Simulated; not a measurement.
# B₂H₄O₅: single points with varied inputs

How do the results and run time of B₂H₄O₅ respond when the settings are drawn wide?

Program: an electronic-structure code, Gaussian basis. Level of theory: the settings change from run to run. These are calculated values, not measurements.

### Step 1. The relaxed structure

The geometry comes from an earlier relaxation with PBE0-D4 in a triple-zeta def2 set; it is a stationary point, not always the lowest conformer.

SMILES `OB(O)OB(O)O`, 11 atoms, charge 0, spin multiplicity 1.

Atoms are counted from 1 here; the program's logs count them from 0.

Bond lengths: O1–B2 1.353 Å, O1–H8 0.964 Å, B2–O3 1.359 Å, B2–O4 1.394 Å, O3–H9 0.959 Å, O4–B5 1.364 Å, B5–O6 1.371 Å, B5–O7 1.362 Å, O6–H10 0.960 Å, O7–H11 0.960 Å. Angles: B2–O1–H8 111.9°, O1–B2–O3 118.3°, O1–B2–O4 123.7°, O3–B2–O4 118.1°, B2–O3–H9 111.9°, B2–O4–B5 128.3°, O4–B5–O6 120.0°, O4–B5–O7 121.1°, O6–B5–O7 118.9°, B5–O6–H10 112.9°, B5–O7–H11 112.4°.

### Step 2. wB97/def2-mTZVPP

Set apart from the defaults: charge -1, multiplicity 2, restricted open-shell orbitals, finite nuclei, high accuracy.

Input file in.yaml:

```yaml
crystal:
  periodic: [false, false, false]
  atoms:
    - {symbol: O, position_ang: [-1.801258, 0.766533, 0.555922]}
    - {symbol: B, position_ang: [-1.264305, -0.461834, 0.373974]}
    - {symbol: O, position_ang: [-2.052668, -1.547892, 0.590953]}
    - {symbol: O, position_ang: [0.054494, -0.677531, -0.024203]}
    - {symbol: B, position_ang: [1.018294, 0.248502, -0.296653]}
    - {symbol: O, position_ang: [0.734517, 1.585698, -0.189707]}
    - {symbol: O, position_ang: [2.270209, -0.130427, -0.676810]}
    - {symbol: H, position_ang: [-1.163640, 1.467205, 0.377126]}
    - {symbol: H, position_ang: [-1.581305, -2.368169, 0.435720]}
    - {symbol: H, position_ang: [1.484253, 2.145078, -0.404321]}
    - {symbol: H, position_ang: [2.366609, -1.084162, -0.721401]}
basis:
  gaussian: {orbitals: def2-mTZVPP, nuclear_model: gaussian}
total_charge: -1
magnetization: {spin_polarized: false, initial_magnetization: 1}
hamiltonian: {xc: {name: wB97}}
accuracy: high
output: {forces: true}
```

On the command line:

```console
$ dft run in.yaml --threads 2 --pin off --events-out ev --progress --plain --max-ram 32768MiB --backend cpu
```

The log of the run:

```text
Functional definition: wB97
  name "wB97"
  cite "Chai & Head-Gordon, J. Chem. Phys. 128, 084106 (2008) doi:10.1063/1.2834918"
  cite "Becke, J. Chem. Phys. 107, 8554 (1997) doi:10.1063/1.475007"
  parameter omega = 0.4/bohr
  parameter cx1 = 1.13116
  parameter cx2 = -2.74915
  parameter cx3 = 12.0900
  parameter cx4 = -5.71642
  parameter css1 = -2.55352
  parameter css2 = 11.8926
  parameter css3 = -26.9452
  parameter css4 = 17.0927
  parameter cos1 = 3.99051
  parameter cos2 = -17.0066
  parameter cos3 = 1.07292
  parameter cos4 = 8.88211
  # The coefficients of nought are those of the uniform gas.
  exchange = spin_sum(e_x_unif_sr(omega)*poly(b97_u_x, 1, cx1, cx2, cx3, cx4)) + exact_x_lr(omega)
  correlation = spin_sum(e_c_pw_same_spin*poly(b97_u_same, 1, css1, css2, css3, css4))
      + integral(e_c_pw_opposite_spin*poly(b97_u_opposite, 1, cos1, cos2, cos3, cos4))
3643 factors; integrals over basis functions are off by at most 2.0e-8 eV
817 factors; integrals over basis functions are off by at most 1.8e-9 eV
mean field evaluation 1: about -11655.2994 eV, gradient 6.2e1 eV
mean field evaluation 2: about -11655.2978 eV, gradient 6.2e1 eV
mean field evaluation 4: about -11662.0603 eV, gradient 3.2e0 eV
mean field evaluation 8: about -11662.1130 eV, gradient 7.4e-1 eV
mean field evaluation 16: about -11662.1173 eV, gradient 3.2e-3 eV
mean field evaluation 32: about -11662.1173 eV, gradient 5.1e-6 eV
mean field -11662.11734408 eV, -428.5749075280 hartree, gradient 7.8e-8 eV, S^2 0.750000; 6 other end points of the search recorded, 0 dependent functions left out
the calculation of the forces begins
reference -11662.11734433 eV, -428.5749075369 hartree; 28, 27 occupied and 150, 151 virtual orbitals, 3643 factors
Total energy: -11662.11734433 eV, -428.5749075369 hartree
Atom 0 at    -1.801258     0.766533     0.555922 Å, force    -0.841545     0.486261     0.259984 eV/Å
Atom 1 at    -1.264305    -0.461834     0.373974 Å, force     1.191246    -0.003119    -0.356128 eV/Å
Atom 2 at    -2.052668    -1.547892     0.590953 Å, force    -0.879346    -0.506702     0.254197 eV/Å
Atom 3 at     0.054494    -0.677531    -0.024203 Å, force    -0.738421    -0.497240     0.212066 eV/Å
Atom 4 at     1.018294     0.248502    -0.296653 Å, force     0.622777    -0.206247    -0.188931 eV/Å
Atom 5 at     0.734517     1.585698    -0.189707 Å, force    -0.980187     0.525978     0.301279 eV/Å
Atom 6 at     2.270209    -0.130427    -0.676810 Å, force     0.503966     0.759482    -0.138331 eV/Å
Atom 7 at    -1.163640     1.467205     0.377126 Å, force     0.339963     0.052236    -0.100783 eV/Å
Atom 8 at    -1.581305    -2.368169     0.435720 Å, force     0.274264    -0.033557    -0.082551 eV/Å
Atom 9 at     1.484253     2.145078    -0.404321 Å, force     0.619507     0.189587    -0.181703 eV/Å
Atom 10 at     2.366609    -1.084162    -0.721401 Å, force    -0.112224    -0.766678     0.020901 eV/Å
Dipole moment:    -0.265355    -0.111489     0.077115 e Å
```

Wall time 98 s (2 threads, shared host); peak memory 1.7 GiB.

Largest force 1.243 eV/Å.

### Step 3. HSE06/x2c-TZVPPall

This run has multiplicity 3, D3(BJ) dispersion, high accuracy.

Edit in.yaml of step 2 so:

```diff
@@ -15,6 +15,5 @@
 basis:
-  gaussian: {orbitals: def2-mTZVPP, nuclear_model: gaussian}
-total_charge: -1
-magnetization: {spin_polarized: false, initial_magnetization: 1}
-hamiltonian: {xc: {name: wB97}}
+  gaussian: {orbitals: x2c-TZVPPall}
+magnetization: {spin_polarized: true, initial_magnetization: 2}
+hamiltonian: {xc: {name: HSE06}, dispersion: d3bj}
 accuracy: high
```

Launched as before.

The log of the run:

```text
Functional definition: HSE06
  name "HSE06"
  cite "Heyd, Scuseria & Ernzerhof, J. Chem. Phys. 118, 8207 (2003) doi:10.1063/1.1564060"
  cite "Krukau, Vydrov, Izmaylov & Scuseria, J. Chem. Phys. 125, 224106 (2006) doi:10.1063/1.2404663"
  cite "Heyd & Scuseria, J. Chem. Phys. 120, 7274 (2004) doi:10.1063/1.1668634"
  cite "Ernzerhof & Perdew, J. Chem. Phys. 109, 3313 (1998) doi:10.1063/1.476928"
  cite "Perdew, Burke & Ernzerhof, Phys. Rev. Lett. 77, 3865 (1996) doi:10.1103/PhysRevLett.77.3865"
  parent pbe
  parameter a = 0.25
  parameter omega = 0.11/bohr
  # The whole range is PBE's own exchange, as in plane waves. The composition of these papers is wPBEh.
  exchange = pbe_x - a*pbe_x_sr(omega) + a*exact_x_sr(omega)
  correlation = pbe_c
4840 factors; integrals over basis functions are off by at most 4.6e-8 eV
114 factors; integrals over basis functions are off by at most 2.2e-9 eV
mean field evaluation 1: about -11640.2414 eV, gradient 6.1e1 eV
mean field evaluation 2: about -11621.0945 eV, gradient 9.1e1 eV
mean field evaluation 4: about -11649.6395 eV, gradient 2.3e1 eV
mean field evaluation 8: about -11652.6088 eV, gradient 7.6e0 eV
mean field evaluation 16: about -11653.0117 eV, gradient 2.3e-1 eV
mean field evaluation 32: about -11647.3338 eV, gradient 2.8e1 eV
mean field evaluation 64: about -11652.9723 eV, gradient 3.5e0 eV
mean field evaluation 96: about -11652.9289 eV, gradient 2.8e0 eV
mean field evaluation 128: about -11652.9671 eV, gradient 8.8e-1 eV
mean field -11653.09499088 eV, -428.2433421634 hartree, gradient 2.8e-8 eV, S^2 2.009879; 20 other end points of the search recorded, 0 dependent functions left out
the calculation of the forces begins
reference -11653.09499556 eV, -428.2433423354 hartree; 28, 26 occupied and 245, 247 virtual orbitals, 4840 factors
Total energy: -11653.21554437 eV, -428.2477724225 hartree
Relativity: scalar
Atom 0 at    -1.801258     0.766533     0.555922 Å, force    -0.995849    -0.549111     0.288401 eV/Å
Atom 1 at    -1.264305    -0.461834     0.373974 Å, force     3.257086     2.035187    -0.939148 eV/Å
Atom 2 at    -2.052668    -1.547892     0.590953 Å, force    -3.609031     2.218806     1.118345 eV/Å
Atom 3 at     0.054494    -0.677531    -0.024203 Å, force    -1.668957    -0.394122     0.492400 eV/Å
Atom 4 at     1.018294     0.248502    -0.296653 Å, force     0.907677     0.335875    -0.265318 eV/Å
Atom 5 at     0.734517     1.585698    -0.189707 Å, force    -0.369246    -0.094498     0.108946 eV/Å
Atom 6 at     2.270209    -0.130427    -0.676810 Å, force    -0.330937     0.056114     0.099681 eV/Å
Atom 7 at    -1.163640     1.467205     0.377126 Å, force     0.548890     0.556359    -0.154780 eV/Å
Atom 8 at    -1.581305    -2.368169     0.435720 Å, force     2.137050    -4.178512    -0.711823 eV/Å
Atom 9 at     1.484253     2.145078    -0.404321 Å, force     0.123595     0.102457    -0.035249 eV/Å
Atom 10 at     2.366609    -1.084162    -0.721401 Å, force    -0.000278    -0.088554    -0.001456 eV/Å
Dipole moment:     0.291486     0.502593    -0.078378 e Å
```

It took 5.2 min on 2 threads, shared host; peak memory 2.8 GiB.

Largest force 4.747 eV/Å, dipole 2.82 D, ⟨S²⟩ 2.010.

### Step 4. SPW92/6-31++G**

Edit in.yaml of step 3 so:

```diff
@@ -15,6 +15,4 @@
 basis:
-  gaussian: {orbitals: x2c-TZVPPall}
-magnetization: {spin_polarized: true, initial_magnetization: 2}
-hamiltonian: {xc: {name: HSE06}, dispersion: d3bj}
-accuracy: high
+  gaussian: {orbitals: "6-31++G**"}
+hamiltonian: {xc: {name: SPW92}}
 output: {forces: true}
```

Launched as before.

The log of the run:

```text
Functional definition: SPW92
  name "SPW92"
  cite "Dirac, Proc. Camb. Phil. Soc. 26, 376 (1930) doi:10.1017/S0305004100016108"
  cite "Slater, Phys. Rev. 81, 385 (1951) doi:10.1103/PhysRev.81.385"
  cite "Perdew & Wang, Phys. Rev. B 45, 13244 (1992) doi:10.1103/PhysRevB.45.13244"
  exchange = slater_x
  correlation = pw_c
1372 factors; their error is unknown
mean field evaluation 1: about -11553.1484 eV, gradient 1.1e2 eV
mean field evaluation 2: about -11492.3095 eV, gradient 2.1e2 eV
mean field evaluation 4: about -11574.1751 eV, gradient 1.4e1 eV
mean field evaluation 8: about -11574.5036 eV, gradient 3.0e-1 eV
mean field evaluation 16: about -11574.4474 eV, gradient 6.8e-4 eV
mean field -11574.44741392 eV, -425.3530970192 hartree, gradient 3.0e-5 eV, S^2 0.000000; 0 other end points of the search recorded, 0 dependent functions left out
the calculation of the forces begins
reference -11574.44748776 eV, -425.3530997329 hartree; 27, 27 occupied and 130, 130 virtual orbitals, 1372 factors
Total energy: -11574.44748776 eV, -425.3530997329 hartree
Atom 0 at    -1.801258     0.766533     0.555922 Å, force    -0.494511    -0.604143     0.137564 eV/Å
Atom 1 at    -1.264305    -0.461834     0.373974 Å, force    -0.088833     0.002035     0.026595 eV/Å
Atom 2 at    -2.052668    -1.547892     0.590953 Å, force    -0.346090     0.684327     0.115392 eV/Å
Atom 3 at     0.054494    -0.677531    -0.024203 Å, force     0.031366    -0.029474    -0.009781 eV/Å
Atom 4 at     1.018294     0.248502    -0.296653 Å, force     0.006175    -0.030717    -0.002333 eV/Å
Atom 5 at     0.734517     1.585698    -0.189707 Å, force    -0.757899    -0.520613     0.217792 eV/Å
Atom 6 at     2.270209    -0.130427    -0.676810 Å, force    -0.119007     0.810758     0.048845 eV/Å
Atom 7 at    -1.163640     1.467205     0.377126 Å, force     0.653642     0.691244    -0.183844 eV/Å
Atom 8 at    -1.581305    -2.368169     0.435720 Å, force     0.385747    -0.707696    -0.127635 eV/Å
Atom 9 at     1.484253     2.145078    -0.404321 Å, force     0.625342     0.516051    -0.178051 eV/Å
Atom 10 at     2.366609    -1.084162    -0.721401 Å, force     0.104067    -0.811773    -0.044543 eV/Å
Dipole moment:     0.753149    -0.126084    -0.227336 e Å
```

It took 2.9 s on 2 threads, shared host.

Largest force 0.969 eV/Å, dipole 3.83 D.

### Step 5. wB97M-V/def2-TZVPP

This run has charge +1, multiplicity 2, relativity set to none.

Edit in.yaml of step 4 so:

```diff
@@ -15,4 +15,6 @@
 basis:
-  gaussian: {orbitals: "6-31++G**"}
-hamiltonian: {xc: {name: SPW92}}
+  gaussian: {orbitals: def2-TZVPP}
+total_charge: 1
+magnetization: {spin_polarized: true, initial_magnetization: 1}
+hamiltonian: {xc: {name: wB97M-V}, pseudopotentials: {relativity: none}}
 output: {forces: true}
```

Launched as before.

The log of the run:

```text
Functional definition: wB97M-V
  name "wB97M-V"
  cite "Mardirossian & Head-Gordon, J. Chem. Phys. 144, 214110 (2016) doi:10.1063/1.4952647"
  cite "Becke, J. Chem. Phys. 107, 8554 (1997) doi:10.1063/1.475007"
  cite "Vydrov & Van Voorhis, J. Chem. Phys. 133, 244103 (2010) doi:10.1063/1.3521275"
  # Of w^i u^j: cxij and so on, Table III.
  parameter omega = 0.3/bohr
  parameter cx = 0.15
  parameter cx01 = 1.007
  parameter cx10 = 0.259
  parameter css00 = 0.443
  parameter css04 = -1.437
  parameter css10 = -4.535
  parameter css20 = -3.390
  parameter css43 = 4.278
  parameter cos00 = 1.000
  parameter cos10 = 1.358
  parameter cos20 = 2.924
  parameter cos21 = -8.812
  parameter cos60 = -1.390
  parameter cos61 = 9.142
  parameter b = 6.0
  parameter c = 0.01
  gx(w, u) = 1 - cx + cx01*u + cx10*w
  gss(w, u) = css00 + css04*u^4 + css10*w + css20*w^2 + css43*w^4*u^3
  gos(w, u) = cos00 + cos10*w + (cos20 + cos21*u)*w^2 + (cos60 + cos61*u)*w^6
  exchange = spin_sum(e_x_unif_sr(omega)*gx(b97_w, b97_u_x)) + cx*exact_x_sr(omega) + exact_x_lr(omega)
  correlation = spin_sum(e_c_pw_mod_same_spin*gss(b97_w, b97_u_same))
      + integral(e_c_pw_mod_opposite_spin*gos(b97_w_opposite, b97_u_opposite)) + vv10(b, c)
1329 factors; their error is unknown
311 factors; integrals over basis functions are off by at most 9.3e-6 eV
mean field evaluation 1: about -11637.7004 eV, gradient 6.8e1 eV
mean field evaluation 2: about -11639.8634 eV, gradient 6.4e1 eV
mean field evaluation 4: about -11651.7962 eV, gradient 3.6e0 eV
mean field evaluation 8: about -11651.9298 eV, gradient 5.7e-1 eV
mean field evaluation 16: about -11651.9721 eV, gradient 5.1e-2 eV
mean field evaluation 32: about -11651.9723 eV, gradient 4.3e-4 eV
mean field -11651.97227802 eV, -428.2020832267 hartree, gradient 1.8e-5 eV, S^2 0.769229; 6 other end points of the search recorded, 0 dependent functions left out
the calculation of the forces begins
reference -11651.97232724 eV, -428.2020850355 hartree; 27, 26 occupied and 246, 247 virtual orbitals, 1329 factors
Total energy: -11651.97232724 eV, -428.2020850355 hartree
Atom 0 at    -1.801258     0.766533     0.555922 Å, force    -1.847624     0.078032     0.554355 eV/Å
Atom 1 at    -1.264305    -0.461834     0.373974 Å, force     3.802468    -1.042483    -1.155683 eV/Å
Atom 2 at    -2.052668    -1.547892     0.590953 Å, force    -1.319643     0.702746     0.407186 eV/Å
Atom 3 at     0.054494    -0.677531    -0.024203 Å, force    -2.697287    -0.439466     0.799453 eV/Å
Atom 4 at     1.018294     0.248502    -0.296653 Å, force     2.123306     0.669940    -0.623265 eV/Å
Atom 5 at     0.734517     1.585698    -0.189707 Å, force    -0.844878    -0.353337     0.247159 eV/Å
Atom 6 at     2.270209    -0.130427    -0.676810 Å, force    -0.862697     0.045656     0.258339 eV/Å
Atom 7 at    -1.163640     1.467205     0.377126 Å, force     0.995726     1.135638    -0.278927 eV/Å
Atom 8 at    -1.581305    -2.368169     0.435720 Å, force     0.334698    -0.933119    -0.116509 eV/Å
Atom 9 at     1.484253     2.145078    -0.404321 Å, force     0.062946     0.211812    -0.015268 eV/Å
Atom 10 at     2.366609    -1.084162    -0.721401 Å, force     0.252984    -0.075419    -0.076841 eV/Å
Dipole moment:    -0.507677    -0.386063     0.145337 e Å
```

Run time: 2.4 min. Hardware: 2 threads, shared host; peak memory 1.6 GiB.

Largest force 4.109 eV/Å, ⟨S²⟩ 0.769.

### Step 6. wB97/cc-pVTZ-DK

Set apart from the defaults: charge +1, multiplicity 2, atoms shaken by 0.08 Å.

Input file in.yaml:

```yaml
crystal:
  periodic: [false, false, false]
  atoms:
    - {symbol: O, position_ang: [-1.801793, 0.756673, 0.584264]}
    - {symbol: B, position_ang: [-1.281868, -0.478546, 0.247847]}
    - {symbol: O, position_ang: [-2.102800, -1.627119, 0.474864]}
    - {symbol: O, position_ang: [0.126543, -0.600055, -0.117581]}
    - {symbol: B, position_ang: [0.934395, 0.360589, -0.328253]}
    - {symbol: O, position_ang: [0.876591, 1.572321, -0.227293]}
    - {symbol: O, position_ang: [2.189904, -0.222897, -0.643122]}
    - {symbol: H, position_ang: [-1.346110, 1.443477, 0.485339]}
    - {symbol: H, position_ang: [-1.524301, -2.276279, 0.452545]}
    - {symbol: H, position_ang: [1.425967, 2.260826, -0.278095]}
    - {symbol: H, position_ang: [2.355838, -1.084236, -0.688496]}
basis:
  gaussian: {orbitals: cc-pVTZ-DK}
total_charge: 1
magnetization: {spin_polarized: true, initial_magnetization: 1}
hamiltonian: {xc: {name: wB97}}
output: {forces: true}
```

The command is unchanged.

The log of the run:

```text
Functional definition: wB97
  name "wB97"
  cite "Chai & Head-Gordon, J. Chem. Phys. 128, 084106 (2008) doi:10.1063/1.2834918"
  cite "Becke, J. Chem. Phys. 107, 8554 (1997) doi:10.1063/1.475007"
  parameter omega = 0.4/bohr
  parameter cx1 = 1.13116
  parameter cx2 = -2.74915
  parameter cx3 = 12.0900
  parameter cx4 = -5.71642
  parameter css1 = -2.55352
  parameter css2 = 11.8926
  parameter css3 = -26.9452
  parameter css4 = 17.0927
  parameter cos1 = 3.99051
  parameter cos2 = -17.0066
  parameter cos3 = 1.07292
  parameter cos4 = 8.88211
  # The coefficients of nought are those of the uniform gas.
  exchange = spin_sum(e_x_unif_sr(omega)*poly(b97_u_x, 1, cx1, cx2, cx3, cx4)) + exact_x_lr(omega)
  correlation = spin_sum(e_c_pw_same_spin*poly(b97_u_same, 1, css1, css2, css3, css4))
      + integral(e_c_pw_opposite_spin*poly(b97_u_opposite, 1, cos1, cos2, cos3, cos4))
1501 factors; their error is unknown
431 factors; integrals over basis functions are off by at most 2.0e-5 eV
mean field evaluation 1: about -11640.9891 eV, gradient 7.3e1 eV
mean field evaluation 2: about -11641.2516 eV, gradient 7.2e1 eV
mean field evaluation 4: about -11656.6147 eV, gradient 8.7e0 eV
mean field evaluation 8: about -11657.0575 eV, gradient 2.6e0 eV
mean field evaluation 16: about -11657.2662 eV, gradient 3.9e-1 eV
mean field evaluation 32: about -11657.2449 eV, gradient 4.2e-6 eV
mean field -11657.24490645 eV, -428.3958487476 hartree, gradient 4.2e-6 eV, S^2 0.758326; 4 other end points of the search recorded, 0 dependent functions left out
the calculation of the forces begins
reference -11657.24489644 eV, -428.3958483797 hartree; 27, 26 occupied and 239, 240 virtual orbitals, 1501 factors
Total energy: -11657.24489644 eV, -428.3958483797 hartree
Relativity: scalar
Atom 0 at    -1.801793     0.756673     0.584264 Å, force    -5.234907   -10.577122     0.573275 eV/Å
Atom 1 at    -1.281868    -0.478546     0.247847 Å, force    -3.014139    -0.103565     1.796789 eV/Å
Atom 2 at    -2.102800    -1.627119     0.474864 Å, force    -1.265536     7.611462    -0.748992 eV/Å
Atom 3 at     0.126543    -0.600055    -0.117581 Å, force    -4.214401    -3.321917     0.619325 eV/Å
Atom 4 at     0.934395     0.360589    -0.328253 Å, force     1.872007    -3.344380    -0.300120 eV/Å
Atom 5 at     0.876591     1.572321    -0.227293 Å, force    -4.326880     3.176247     0.969943 eV/Å
Atom 6 at     2.189904    -0.222897    -0.643122 Å, force     1.990543     6.206906    -0.820689 eV/Å
Atom 7 at    -1.346110     1.443477     0.485339 Å, force     5.958533     9.181483    -1.341013 eV/Å
Atom 8 at    -1.524301    -2.276279     0.452545 Å, force     3.830756    -5.957899    -0.165763 eV/Å
Atom 9 at     1.425967     2.260826    -0.278095 Å, force     3.480103     4.011435    -0.456680 eV/Å
Atom 10 at     2.355838    -1.084236    -0.688496 Å, force     0.923922    -6.882650    -0.126076 eV/Å
Dipole moment:     1.702853     0.085057    -0.447745 e Å
```

Run time: 77 s. Hardware: 2 threads, shared host; peak memory 1.3 GiB.

Largest force 11.816 eV/Å, ⟨S²⟩ 0.758.

### Step 7. B3LYP/6-31G*

This run has D3(BJ) with three-body dispersion, the search for lower states set to off.

Input file in.yaml:

```yaml
crystal:
  periodic: [false, false, false]
  atoms:
    - {symbol: O, position_ang: [-1.801258, 0.766533, 0.555922]}
    - {symbol: B, position_ang: [-1.264305, -0.461834, 0.373974]}
    - {symbol: O, position_ang: [-2.052668, -1.547892, 0.590953]}
    - {symbol: O, position_ang: [0.054494, -0.677531, -0.024203]}
    - {symbol: B, position_ang: [1.018294, 0.248502, -0.296653]}
    - {symbol: O, position_ang: [0.734517, 1.585698, -0.189707]}
    - {symbol: O, position_ang: [2.270209, -0.130427, -0.676810]}
    - {symbol: H, position_ang: [-1.163640, 1.467205, 0.377126]}
    - {symbol: H, position_ang: [-1.581305, -2.368169, 0.435720]}
    - {symbol: H, position_ang: [1.484253, 2.145078, -0.404321]}
    - {symbol: H, position_ang: [2.366609, -1.084162, -0.721401]}
basis:
  gaussian: {orbitals: "6-31G*"}
hamiltonian: {xc: {name: B3LYP}, dispersion: d3bjatm}
scf: {lower_state_search: off}
```

The command is unchanged.

The log of the run:

```text
Functional definition: B3LYP
  name "B3LYP"
  cite "Stephens, Devlin, Chabalowski & Frisch, J. Phys. Chem. 98, 11623 (1994) doi:10.1021/j100096a001"
  cite "Becke, Phys. Rev. A 38, 3098 (1988) doi:10.1103/PhysRevA.38.3098"
  cite "Lee, Yang & Parr, Phys. Rev. B 37, 785 (1988) doi:10.1103/PhysRevB.37.785"
  cite "Vosko, Wilk & Nusair, Can. J. Phys. 58, 1200 (1980) doi:10.1139/p80-159"
  parameter a0 = 0.2
  parameter ax = 0.72
  parameter ac = 0.81
  exchange = (1 - a0 - ax)*slater_x + ax*b88_x + a0*exact_x
  correlation = (1 - ac)*vwn_rpa_c + ac*lyp_c
these checks for a lower state are left out or cut short: stability, starts, cluster_reference, orbital_swaps, neighbouring_geometries, increment
1141 factors; their error is unknown
mean field evaluation 1: about -11647.3498 eV, gradient 9.2e1 eV
mean field evaluation 2: about -11634.6577 eV, gradient 1.3e2 eV
mean field evaluation 4: about -11661.0349 eV, gradient 4.3e0 eV
mean field evaluation 8: about -11661.0426 eV, gradient 5.9e-2 eV
mean field evaluation 16: about -11661.0426 eV, gradient 1.0e-5 eV
mean field -11661.04257249 eV, -428.5354104005 hartree, gradient 2.7e-6 eV, S^2 0.000000; 0 other end points of the search recorded, 0 dependent functions left out
reference -11661.04278174 eV, -428.5354180902 hartree; 27, 27 occupied and 86, 86 virtual orbitals, 1141 factors
Total energy: -11661.36478852 eV, -428.5472516213 hartree
Checks for a lower state left out: stability, starts, cluster_reference, orbital_swaps, neighbouring_geometries, increment
```

Run time: 1.8 s. Hardware: 2 threads, shared host.

(Part 1 of 2 ends here.)
